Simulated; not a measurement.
# GeH6SSi: single points with varied inputs, part 2 of 2

Gaussian basis; the settings change from run to run.

## Step 7: HSE06/cc-pVTZ

Set apart from the defaults: charge +1, multiplicity 2, density fitting with def2-universal-jkfit, a point charge of -1.00 e beside it, D3(BJ) with three-body dispersion, the search for lower states set to full.

Input file in.yaml:

```yaml
crystal:
  periodic: [false, false, false]
  atoms:
    - {symbol: S, position_ang: [-2.000962, 1.296366, -0.495739]}
    - {symbol: Si, position_ang: [0.102806, 1.063444, -0.158196]}
    - {symbol: Ge, position_ang: [0.614118, -1.161336, 0.509289]}
    - {symbol: H, position_ang: [-2.084859, 0.290035, -1.382467]}
    - {symbol: H, position_ang: [0.890924, 1.433635, -1.364823]}
    - {symbol: H, position_ang: [0.409347, 2.030747, 0.925948]}
    - {symbol: H, position_ang: [2.130984, -1.366394, 0.667189]}
    - {symbol: H, position_ang: [0.102004, -2.142617, -0.560239]}
    - {symbol: H, position_ang: [-0.075761, -1.490282, 1.841838]}
basis:
  gaussian: {orbitals: cc-pVTZ, fitting: {mean_field: def2-universal-jkfit}, point_charges: [{charge: -1.00, position_ang: [6.780, -0.937, -0.037]}]}
total_charge: 1
magnetization: {spin_polarized: true, initial_magnetization: 1}
hamiltonian: {xc: {name: HSE06}, dispersion: d3bjatm}
scf: {lower_state_search: full}
output: {forces: true}
```

Launch:

```bash
$ dft run in.yaml --threads 2 --pin off --events-out ev --progress --plain --max-ram 4352MiB
```

What it wrote:

```text
Functional definition: HSE06
  name "HSE06"
  cite "Heyd, Scuseria & Ernzerhof, J. Chem. Phys. 118, 8207 (2003) doi:10.1063/1.1564060"
  cite "Krukau, Vydrov, Izmaylov & Scuseria, J. Chem. Phys. 125, 224106 (2006) doi:10.1063/1.2404663"
  cite "Heyd & Scuseria, J. Chem. Phys. 120, 7274 (2004) doi:10.1063/1.1668634"
  cite "Ernzerhof & Perdew, J. Chem. Phys. 109, 3313 (1998) doi:10.1063/1.476928"
  cite "Perdew, Burke & Ernzerhof, Phys. Rev. Lett. 77, 3865 (1996) doi:10.1103/PhysRevLett.77.3865"
  parent pbe
  parameter a = 0.25
  parameter omega = 0.11/bohr
  # The whole range is PBE's own exchange, as in plane waves. The composition of these papers is wPBEh.
  exchange = pbe_x - a*pbe_x_sr(omega) + a*exact_x_sr(omega)
  correlation = pbe_c
630 factors; integrals over basis functions are off by at most 1.1e0 eV
630 factors; integrals over basis functions are off by at most 1.8e-7 eV
mean field evaluation 1: about -75308.4092 eV, gradient 1.5e1 eV
mean field evaluation 2: about -75308.4088 eV, gradient 1.5e1 eV
mean field evaluation 4: about -75309.2892 eV, gradient 6.2e0 eV
mean field evaluation 8: about -75309.6116 eV, gradient 5.3e-2 eV
mean field evaluation 16: about -75309.6116 eV, gradient 2.2e-4 eV
mean field evaluation 32: about -75309.6116 eV, gradient 2.3e-2 eV
mean field evaluation 64: about -75309.5210 eV, gradient 3.6e0 eV
mean field -75309.61164061 eV, -2767.5771811041 hartree, gradient 5.7e-5 eV, S^2 0.757555; 3 other end points of the search recorded, 0 dependent functions left out
the calculation of the forces begins
reference -75309.61168829 eV, -2767.5771828566 hartree; 34, 33 occupied and 161, 162 virtual orbitals, 630 factors
Total energy: -75309.77806042 eV, -2767.5832969196 hartree
Atom 0 at    -2.000962     1.296366    -0.495739 Å, force     0.057815    -0.233095     0.292756 eV/Å
Atom 1 at     0.102806     1.063444    -0.158196 Å, force     0.478855     1.528561     0.174157 eV/Å
Atom 2 at     0.614118    -1.161336     0.509289 Å, force     0.357776    -2.166067     0.505400 eV/Å
Atom 3 at    -2.084859     0.290035    -1.382467 Å, force    -0.065105    -0.037493    -0.367815 eV/Å
Atom 4 at     0.890924     1.433635    -1.364823 Å, force    -0.100265    -0.334878    -0.282865 eV/Å
Atom 5 at     0.409347     2.030747     0.925948 Å, force    -0.144511    -0.092442     0.024501 eV/Å
Atom 6 at     2.130984    -1.366394     0.667189 Å, force     0.053322     0.589890    -0.162437 eV/Å
Atom 7 at     0.102004    -2.142617    -0.560239 Å, force    -0.152921     0.337891    -0.109697 eV/Å
Atom 8 at    -0.075761    -1.490282     1.841838 Å, force    -0.175269     0.375129    -0.083497 eV/Å
Dipole moment:    -0.016994     0.280172    -0.319936 e Å
```

Wall time 41 s (2 threads of Arm Neoverse N1, shared host); peak memory 0.86 GiB.

Largest force 2.253 eV/Å, ⟨S²⟩ 0.758.

## Step 8: B97M-V/def2-TZVP

This run has unrestricted orbitals, atoms shaken by 0.08 Å, a point charge of 0.50 e beside it.

Input file in.yaml:

```yaml
crystal:
  periodic: [false, false, false]
  atoms:
    - {symbol: S, position_ang: [-2.106904, 1.413504, -0.516409]}
    - {symbol: Si, position_ang: [0.040791, 1.124084, -0.112777]}
    - {symbol: Ge, position_ang: [0.555541, -1.391293, 0.560047]}
    - {symbol: H, position_ang: [-2.219624, 0.277255, -1.357980]}
    - {symbol: H, position_ang: [0.881685, 1.471664, -1.406984]}
    - {symbol: H, position_ang: [0.328084, 2.005745, 0.896860]}
    - {symbol: H, position_ang: [2.253860, -1.433817, 0.619886]}
    - {symbol: H, position_ang: [0.079100, -2.050408, -0.524727]}
    - {symbol: H, position_ang: [-0.147629, -1.370449, 1.801112]}
basis:
  gaussian: {orbitals: def2-TZVP, point_charges: [{charge: 0.50, position_ang: [6.321, 0.362, 0.525]}]}
magnetization: {spin_polarized: true, initial_magnetization: 0}
hamiltonian: {xc: {name: B97M-V}}
output: {forces: true}
```

Same command.

What it wrote, cut to the lines that bear on the results:

```text
Functional definition: B97M-V
  name "B97M-V"
  cite "Mardirossian & Head-Gordon, J. Chem. Phys. 142, 074111 (2015) doi:10.1063/1.4907719"
  cite "Becke, J. Chem. Phys. 107, 8554 (1997) doi:10.1063/1.475007"
  cite "Vydrov & Van Voorhis, J. Chem. Phys. 133, 244103 (2010) doi:10.1063/1.3521275"
  # Of w^i u^j: cxij and so on, Table III.
[...]
  gx(w, u) = cx00 + cx01*u + cx02*u^2 + (cx10 + cx11*u)*w
  gss(w, u) = css00 + css02*u^2 + css10*w + (css32*w^3 + css42*w^4)*u^2
  gos(w, u) = cos00 + cos01*u + cos03*u^3 + cos10*w + cos32*w^3*u^2
[...]
      + integral(e_c_pw_mod_opposite_spin*gos(b97_w_opposite, b97_u_opposite)) + vv10(b, c)
1135 factors; their error is unknown
[...]
mean field -75313.65844375 eV, -2767.7258983767 hartree, gradient 2.4e-5 eV, S^2 0.000000; 0 other end points of the search recorded, 0 dependent functions left out
[...]
Total energy: -75313.65850837 eV, -2767.7259007515 hartree
Atom 0 at    -2.106904     1.413504    -0.516409 Å, force     0.696252    -1.480822    -0.758397 eV/Å
Atom 1 at     0.040791     1.124084    -0.112777 Å, force    -0.397942    -2.816169    -2.772560 eV/Å
Atom 2 at     0.555541    -1.391293     0.560047 Å, force     3.845303     4.781869     0.839302 eV/Å
Atom 3 at    -2.219624     0.277255    -1.357980 Å, force     0.160330     1.361758     0.978522 eV/Å
Atom 4 at     0.881685     1.471664    -1.406984 Å, force    -0.591085    -0.159722     1.048374 eV/Å
Atom 5 at     0.328084     2.005745     0.896860 Å, force     0.563707     1.636317     1.782205 eV/Å
Atom 6 at     2.253860    -1.433817     0.619886 Å, force    -1.903654    -0.190455     0.138811 eV/Å
Atom 7 at     0.079100    -2.050408    -0.524727 Å, force    -1.513009    -2.534559    -3.220502 eV/Å
Atom 8 at    -0.147629    -1.370449     1.801112 Å, force    -0.849067    -0.596668     1.967183 eV/Å
Dipole moment:    -0.082163    -0.354707     0.040609 e Å
```

Run time: 41 s. Hardware: 2 threads of Arm Neoverse N1, shared host.

Largest force 6.193 eV/Å, dipole 1.76 D, ⟨S²⟩ 0.000.

## Step 9: LC-wPBE/aug-pcseg-2

Set apart from the defaults: density fitting with cc-pVTZ-jkfit, high accuracy.

Input file in.yaml:

```yaml
crystal:
  periodic: [false, false, false]
  atoms:
    - {symbol: S, position_ang: [-2.000962, 1.296366, -0.495739]}
    - {symbol: Si, position_ang: [0.102806, 1.063444, -0.158196]}
    - {symbol: Ge, position_ang: [0.614118, -1.161336, 0.509289]}
    - {symbol: H, position_ang: [-2.084859, 0.290035, -1.382467]}
    - {symbol: H, position_ang: [0.890924, 1.433635, -1.364823]}
    - {symbol: H, position_ang: [0.409347, 2.030747, 0.925948]}
    - {symbol: H, position_ang: [2.130984, -1.366394, 0.667189]}
    - {symbol: H, position_ang: [0.102004, -2.142617, -0.560239]}
    - {symbol: H, position_ang: [-0.075761, -1.490282, 1.841838]}
basis:
  gaussian: {orbitals: aug-pcseg-2, fitting: {mean_field: cc-pVTZ-jkfit}}
hamiltonian: {xc: {name: LC-wPBE}}
accuracy: high
output: {forces: true}
```

The command is unchanged.

What it wrote, cut to the lines that bear on the results:

```text
Functional definition: LC-wPBE
  name "LC-wPBE"
  cite "Vydrov & Scuseria, J. Chem. Phys. 125, 234109 (2006) doi:10.1063/1.2409292"
  cite "Heyd & Scuseria, J. Chem. Phys. 120, 7274 (2004) doi:10.1063/1.1668634"
  cite "Ernzerhof & Perdew, J. Chem. Phys. 109, 3313 (1998) doi:10.1063/1.476928"
  cite "Perdew, Burke & Ernzerhof, Phys. Rev. Lett. 77, 3865 (1996) doi:10.1103/PhysRevLett.77.3865"
  parent pbe
[...]
629 factors; integrals over basis functions are off by at most 9.0e-1 eV
629 factors; integrals over basis functions are off by at most 5.3e-2 eV
[...]
mean field -75319.14880302 eV, -2767.9276653582 hartree, gradient 4.6e-8 eV, S^2 0.000000; 0 other end points of the search recorded, 0 dependent functions left out
[...]
reference -75319.14880302 eV, -2767.9276653582 hartree; 34, 34 occupied and 263, 263 virtual orbitals, 629 factors
Total energy: -75319.14880302 eV, -2767.9276653582 hartree
Atom 0 at    -2.000962     1.296366    -0.495739 Å, force     0.192228    -0.157007    -0.100660 eV/Å
Atom 1 at     0.102806     1.063444    -0.158196 Å, force    -0.051050    -0.028100     0.045474 eV/Å
Atom 2 at     0.614118    -1.161336     0.509289 Å, force     0.002559    -0.074825     0.008398 eV/Å
Atom 3 at    -2.084859     0.290035    -1.382467 Å, force    -0.007238     0.122371     0.102037 eV/Å
Atom 4 at     0.890924     1.433635    -1.364823 Å, force    -0.078895    -0.030997     0.083254 eV/Å
Atom 5 at     0.409347     2.030747     0.925948 Å, force    -0.007376    -0.071032    -0.073741 eV/Å
Atom 6 at     2.130984    -1.366394     0.667189 Å, force    -0.222623     0.045754    -0.025487 eV/Å
Atom 7 at     0.102004    -2.142617    -0.560239 Å, force     0.073300     0.140020     0.150128 eV/Å
Atom 8 at    -0.075761    -1.490282     1.841838 Å, force     0.099094     0.053818    -0.189402 eV/Å
Dipole moment:     0.161226    -0.135117    -0.072661 e Å
```

Wall time 31 s (2 threads of Arm Neoverse N1, shared host); peak memory 0.89 GiB.

Largest force 0.268 eV/Å, dipole 1.07 D.

## Step 10: MP2/cc-pVTZ

Set apart from the defaults: density fitting with def2-universal-jkfit.

Edit in.yaml of step 9 so:

```diff
@@ -13,5 +13,4 @@
 basis:
-  gaussian: {orbitals: aug-pcseg-2, fitting: {mean_field: cc-pVTZ-jkfit}}
-hamiltonian: {xc: {name: LC-wPBE}}
-accuracy: high
-output: {forces: true}
+  gaussian: {orbitals: cc-pVTZ, fitting: {mean_field: def2-universal-jkfit}}
+hamiltonian: {xc: {name: HF}}
+correlation: {method: mp2}
```

The command is unchanged.

What it wrote:

```text
Functional definition: HF
  name "HF"
  cite "Fock, Z. Phys. 61, 126 (1930) doi:10.1007/BF01340294"
  parent pbe
  exchange = exact_x
  correlation = 0
630 factors; integrals over basis functions are off by at most 1.1e0 eV
mean field evaluation 1: about -75249.4358 eV, gradient 1.6e1 eV
mean field evaluation 2: about -75250.7058 eV, gradient 5.6e0 eV
mean field evaluation 4: about -75250.8715 eV, gradient 3.9e-1 eV
mean field -75250.87240641 eV, -2765.4185540622 hartree, gradient 2.1e-6 eV, S^2 0.000000; 0 other end points of the search recorded, 0 dependent functions left out
19 core orbitals not correlated: weight in the atoms' cores, before any rotation towards them, 1.000 or more for the frozen orbitals, at most 0.000 for the correlated occupied ones
reference -75250.87240641 eV, -2765.4185540622 hartree; 15, 15 occupied and 161, 161 virtual orbitals, 630 factors
second order -13.91523406 eV of doubles, -0.00000000 eV of singles
Total energy: -75264.78764047 eV, -2765.9299294820 hartree
```

It took 3.4 s on 2 threads of Arm Neoverse N1, shared host.

## Step 11: All runs side by side

```csv
level,charge,multiplicity,geometry,functions,energy (eV),time
SVWN5/cc-pVTZ,0,1,relaxed,195,-75175.793,17 s
PBE0/def2-mTZVPP,0,1,relaxed,120,-75315.787,5.5 s
wB97X-V/aug-cc-pVTZ,0,1,relaxed,297,-75323.553,41 s
RPA/aug-cc-pVTZ,0,1,relaxed,297,-75269.049,23 s
PBE0-DH/6-31G*,1,2,relaxed,85,-75292.853,43 s
HSE06/cc-pVTZ,1,2,"relaxed, point charge",195,-75309.778,41 s
B97M-V/def2-TZVP,0,1,"shaken, point charge",158,-75313.659,41 s
LC-wPBE/aug-pcseg-2,0,1,relaxed,297,-75319.149,31 s
MP2/cc-pVTZ,0,1,relaxed,195,-75264.788,3.4 s
```

## Step 12: Outcome

What follows sums up all 2 parts.

```
                                         quantity                 value
                                             runs                     9
                                         quickest    MP2/cc-pVTZ, 3.4 s
                                          slowest  PBE0-DH/6-31G*, 43 s
spread of total energies, same state and geometry              147.8 eV
                  dipole, same state and geometry        1.03 to 1.07 D
```

What this shows: PBE0-DH/6-31G* took 12 times as long as MP2/cc-pVTZ. The jobs differ in tasks and options as well as level. Total energies at one charge and spin differ by 148 eV between levels, so only differences within one level mean anything. At the PBE0-D4/def2-TZVP geometry and in the same state, runs without warnings or point charges leave forces up to 0.27 eV/Å (LC-wPBE/aug-pcseg-2). At that geometry and state the dipole changes by 3 % between the lowest and highest value.
